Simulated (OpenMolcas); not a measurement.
# Tc²⁺ among point charges: CASSCF and CASPT2 levels and susceptibility, part 2 of 2

How does a field of 6 point charges split the states of Tc²⁺, and what χT follows?

OpenMolcas 26.06; ANO-RCC-VTZP, DKH2, active space 5 electrons in 5 orbitals (4d), orbitals: per spin and parity. Surroundings: 6 point charges of -1 e arranged as an octahedron (Oh), 2.05 Å from the ion. The steps go on from the part before.

### Step 7. CASPT2: IPEA 0.25, imaginary shift 0.1 (closed shells correlated: 4s 4p)

File a.inp:

```
>>> COPY JOB001 $Project.JobIph
&CASPT2
Multistate=1 1
Frozen=8 6
IPEA=0.25
Imaginary=0.1
MaxIter=60
WThr=0.0 0.3 0.05
PrWF=0.5
NoMix
>>> COPY JOB002 $Project.JobIph
&CASPT2
Multistate=24 1 2 3 4 5 6 7 8 9 10 11 12 13 14 15 16 17 18 19 20 21 22
23 24
NoMult
Frozen=8 6
IPEA=0.25
Imaginary=0.1
MaxIter=60
WThr=0.0 0.3 0.05
PrWF=0.5
NoMix
>>> COPY JOB003 $Project.JobIph
&CASPT2
Multistate=75 1 2 3 4 5 6 7 8 9 10 11 12 13 14 15 16 17 18 19 20 21 22
23 24 25 26 27 28 29 30 31 32 33 34 35 36 37 38 39 40 41 42 43 44 45 46
47 48 49 50 51 52 53 54 55 56 57 58 59 60 61 62 63 64 65 66 67 68 69 70
71 72 73 74 75
NoMult
Frozen=8 6
IPEA=0.25
Imaginary=0.1
MaxIter=60
WThr=0.0 0.3 0.05
PrWF=0.5
NoMix
```

Run with:

```bash
$ OMP_NUM_THREADS=1 MOLCAS_MEM=1689 MOLCAS_PROJECT=a pymolcas a.inp > a.log
```

What it wrote:

```text
Orbital specifications:
      -----------------------

      Symmetry species                           1   2
                                                ag  au
      Frozen orbitals                            8   6
      Inactive orbitals                          1   3
      Active orbitals                            5   0
      Secondary orbitals                        22  23
      Deleted orbitals                           0   0
      Number of basis functions                 36  32
Type of calculation                        SS-CASPT2
      Fock operator                              state-specific
      IPEA shift                                 0.25
      Real shift                                 0.00
      Imaginary shift                            0.10
      The input orbitals will be transformed to quasi-canonical
Reference energy:       -4284.8668488648
      E2 (Non-variational):      -0.3630796044
      Shift correction:          -0.0001808495
      E2 (Variational):          -0.3632604539
      Total energy:           -4285.2301093188
      Residual norm:              0.0000001051
      Reference weight:           0.93430
      Contributions to the CASPT2 correlation energy
      Active & Virtual Only:         -0.0644964619
      One Inactive Excited:          -0.1818801517
      Two Inactive Excited:          -0.1167029908
::    CASPT2 Root  1     Total energy:  -4285.23010932
Orbital specifications:
      -----------------------

      Symmetry species                           1   2
                                                ag  au
      Frozen orbitals                            8   6
      Inactive orbitals                          1   3
      Active orbitals                            5   0
      Secondary orbitals                        22  23
      Deleted orbitals                           0   0
      Number of basis functions                 36  32
Type of calculation                        SS-CASPT2
      Fock operator                              state-specific
      IPEA shift                                 0.25
      Real shift                                 0.00
      Imaginary shift                            0.10
      The input orbitals will be transformed to quasi-canonical
Reference energy:       -4284.7785147818
      E2 (Non-variational):      -0.3771422427
      Shift correction:          -0.0002594987
      E2 (Variational):          -0.3774017414
      Total energy:           -4285.1559165232
      Residual norm:              0.0000004396
      Reference weight:           0.92843
      Contributions to the CASPT2 correlation energy
      Active & Virtual Only:         -0.0773862894
      One Inactive Excited:          -0.1792769224
      Two Inactive Excited:          -0.1204790309
Reference energy:       -4284.7785147818
      E2 (Non-variational):      -0.3791190217
      Shift correction:          -0.0002801674
      E2 (Variational):          -0.3793991891
      Total energy:           -4285.1579139709
      Residual norm:              0.0000005774
      Reference weight:           0.92708
      Contributions to the CASPT2 correlation energy
      Active & Virtual Only:         -0.0785348563
      One Inactive Excited:          -0.1798021219
      Two Inactive Excited:          -0.1207820435
::    CASPT2 Root  1     Total energy:  -4285.15591652
::    CASPT2 Root  2     Total energy:  -4285.15791397
::    CASPT2 Root  3     Total energy:  -4285.15790472
::    CASPT2 Root  4     Total energy:  -4285.14613521
::    CASPT2 Root  5     Total energy:  -4285.14647994
::    CASPT2 Root  6     Total energy:  -4285.14647988
::    CASPT2 Root  7     Total energy:  -4285.13758394
::    CASPT2 Root  8     Total energy:  -4285.13742163
::    CASPT2 Root  9     Total energy:  -4285.13487690
::    CASPT2 Root 10     Total energy:  -4285.12913222
::    CASPT2 Root 11     Total energy:  -4285.12947309
::    CASPT2 Root 12     Total energy:  -4285.12951483
::    CASPT2 Root 13     Total energy:  -4285.11918009
::    CASPT2 Root 14     Total energy:  -4285.11921209
::    CASPT2 Root 15     Total energy:  -4285.10142374
::    CASPT2 Root 16     Total energy:  -4285.10155666
::    CASPT2 Root 17     Total energy:  -4285.10082709
::    CASPT2 Root 18     Total energy:  -4285.07526153
::    CASPT2 Root 19     Total energy:  -4285.07524063
::    CASPT2 Root 20     Total energy:  -4285.07525209
::    CASPT2 Root 21     Total energy:  -4285.07351383
::    CASPT2 Root 22     Total energy:  -4285.05616884
::    CASPT2 Root 23     Total energy:  -4285.05616926
::    CASPT2 Root 24     Total energy:  -4285.05611962
Orbital specifications:
      -----------------------

      Symmetry species                           1   2
                                                ag  au
      Frozen orbitals                            8   6
      Inactive orbitals                          1   3
      Active orbitals                            5   0
      Secondary orbitals                        22  23
      Deleted orbitals                           0   0
      Number of basis functions                 36  32
Type of calculation                        SS-CASPT2
      Fock operator                              state-specific
      IPEA shift                                 0.25
      Real shift                                 0.00
      Imaginary shift                            0.10
      The input orbitals will be transformed to quasi-canonical
Reference energy:       -4284.7463903496
      E2 (Non-variational):      -0.3817215888
      Shift correction:          -0.0002575019
      E2 (Variational):          -0.3819790907
      Total energy:           -4285.1283694403
      Residual norm:              0.0000000730
      Reference weight:           0.92702
      Contributions to the CASPT2 correlation energy
      Active & Virtual Only:         -0.0813708735
      One Inactive Excited:          -0.1795931773
      Two Inactive Excited:          -0.1207575380
Reference energy:       -4284.7463903496
      E2 (Non-variational):      -0.3817216732
      Shift correction:          -0.0002575013
      E2 (Variational):          -0.3819791744
      Total energy:           -4285.1283695241
      Residual norm:              0.0000000730
      Reference weight:           0.92702
      Contributions to the CASPT2 correlation energy
      Active & Virtual Only:         -0.0813709243
      One Inactive Excited:          -0.1795931935
      Two Inactive Excited:          -0.1207575554
::    CASPT2 Root  1     Total energy:  -4285.12836944
::    CASPT2 Root  2     Total energy:  -4285.12836952
::    CASPT2 Root  3     Total energy:  -4285.12884498
::    CASPT2 Root  4     Total energy:  -4285.11483254
::    CASPT2 Root  5     Total energy:  -4285.10962171
::    CASPT2 Root  6     Total energy:  -4285.10978828
::    CASPT2 Root  7     Total energy:  -4285.10978551
::    CASPT2 Root  8     Total energy:  -4285.10821345
::    CASPT2 Root  9     Total energy:  -4285.10824267
::    CASPT2 Root 10     Total energy:  -4285.10828710
::    CASPT2 Root 11     Total energy:  -4285.10403979
::    CASPT2 Root 12     Total energy:  -4285.10401216
::    CASPT2 Root 13     Total energy:  -4285.09238272
::    CASPT2 Root 14     Total energy:  -4285.08854630
::    CASPT2 Root 15     Total energy:  -4285.08829528
::    CASPT2 Root 16     Total energy:  -4285.08845981
::    CASPT2 Root 17     Total energy:  -4285.09136815
::    CASPT2 Root 18     Total energy:  -4285.09158025
::    CASPT2 Root 19     Total energy:  -4285.08887846
::    CASPT2 Root 20     Total energy:  -4285.08910993
::    CASPT2 Root 21     Total energy:  -4285.08912317
::    CASPT2 Root 22     Total energy:  -4285.07643615
::    CASPT2 Root 23     Total energy:  -4285.07750748
::    CASPT2 Root 24     Total energy:  -4285.07750573
::    CASPT2 Root 25     Total energy:  -4285.06597608
::    CASPT2 Root 26     Total energy:  -4285.06600760
::    CASPT2 Root 27     Total energy:  -4285.06624742
::    CASPT2 Root 28     Total energy:  -4285.07171721
::    CASPT2 Root 29     Total energy:  -4285.06804270
::    CASPT2 Root 30     Total energy:  -4285.06810138
```

Time for this run: 15 s (1 thread of Arm Neoverse V1, shared host).

SS-CASPT2: lowest energy less the reference's lowest, -0.3633 hartree; reference weights 0.911 to 0.934.

States without spin-orbit coupling:

```
state  degeneracy  E (cm-1)  free-ion L (%)
  6A1           1         0         S (100)
  4T1           3     15992          G (65)
  4T2           3     18380          G (88)
   4E           2     20325          G (99)
  4A1           1     20901         G (100)
  4T2           3     22109          D (84)
  2T2           3     22295          I (43)
   4E           2     24343          D (99)
  2A2           1     25300          I (67)
  2T1           3     26420          I (72)
  2T2           3     26746          I (68)
   2E           2     27672          I (72)
  4T1           3     28277          P (64)
  2A1           1     30227          I (99)
   2E           2     30427          D (56)
  2T1           3     30962          F (49)
  2T2           3     31094          I (52)
  2T2           3     33571          G (46)
  4T1           3     33987          F (91)
  4A2           1     34369         F (100)
  2A1           1     34763          G (97)
   2E           2     35563          G (73)
  2T1           3     36001          H (73)
  2T2           3     36487          F (75)
```

With spin-orbit coupling:

```tsv
E (cm-1)	Degeneracy	Label	2S+1	g
0	2	Γ7	6	3.33 3.33 3.33
0	4	Γ8	6	
15630	2	Γ7	4	2.37 2.37 2.37
15850	4	Γ8	4	
15990	4	Γ8	4	
16170	2	Γ6	4	2.85 2.85 2.85
17980	2	Γ7	4	1.87 1.87 1.87
18200	4	Γ8	4	
18560	2	Γ6	4	3.86 3.86 3.86
18600	4	Γ8	4	
20260	2	Γ7	4	2.20 2.20 2.20
20290	4	Γ8	4	
20350	2	Γ6	4	1.38 1.38 1.38
20860	4	Γ8	4	
21680	4	Γ8	4	
21700	2	Γ7	2	2.58 2.58 2.58
21770	2	Γ6	4	2.18 2.18 2.18
22220	4	Γ8	4	
22700	2	Γ7	4	3.63 3.63 3.63
22990	4	Γ8	2	
24220	2	Γ7	4	2.01 2.01 2.01
24270	4	Γ8	4	
24400	2	Γ6	4	1.53 1.53 1.53
25680	2	Γ7	2	3.21 3.21 3.21
```

Powder χT (cm³ K/mol): 4.37 at 2 K, 4.37 at 5 K, 4.37 at 10 K, 4.37 at 20 K, 4.37 at 50 K, 4.37 at 100 K, 4.37 at 150 K, 4.37 at 200 K, 4.37 at 250 K, 4.37 at 300 K.

A ligand-field fit to the states below 45000 cm-1 gives 10Dq = 6694 cm-1, B = 605 cm-1 and C = 2924 cm-1 (C/B = 4.83), with a deviation of 512 cm-1.

### Step 8. The methods side by side

A. CASSCF
B. SS-CASPT2, IPEA 0.25, imaginary shift 0.1 (closed shells correlated: 4s 4p)

```
method  ground state  first gap with spin-orbit (cm-1)  χT at 300 K
     A           6A1                               0.1         4.38
     B           6A1                               0.2         4.37
```

### Step 9. Outcome

This closing draws on all 2 parts.

| quantity | value |
| --- | --- |
| method | SS-CASPT2, IPEA 0.25, imaginary shift 0.1 (closed shells correlated: 4s 4p) |
| spin-free ground state | 6A1, 1-fold in its orbital part |
| lowest level | 2-fold Γ7, g = 3.33, 3.33, 3.33 |
| next level | 0.2 cm⁻¹ |
| χT at 300 K | 4.37 cm³ K/mol |
| effective moment at 300 K | 5.91 μB |

Cost by method:

```
                                              method  time of its own steps  time with the reference
                                           A. CASSCF                   25 s                     25 s
B. SS-CASPT2, IPEA 0.25, imaginary shift 0.1, +4s 4p                   15 s                     39 s
```

Times are of one thread on a shared host.

The spin-free ground state (6A1) comes to 100 % from free-ion S terms and keeps the highest spin of the shell. χT at 300 K is 4.37, against 4.39 cm³ K/mol for the spin alone, as a half-filled shell (L = 0) has no orbital moment. An active space of the d shell alone favours high spin; real ions in strong fields can be low spin. A ligand-field fit to the states below 45000 cm-1 gives 10Dq = 6694 cm-1, B = 605 cm-1 and C = 2924 cm-1 (C/B = 4.83), with a deviation of 512 cm-1. CASPT2 does not keep the components of a term degenerate, and the means are used. The field of point charges can differ much from that of real complexes. With metal d orbitals alone active, the gaps between spin states are rough; where two lie within a few thousand cm-1, their order is open. Point charges carry no covalency, so the field is a model and not that of real ligands.
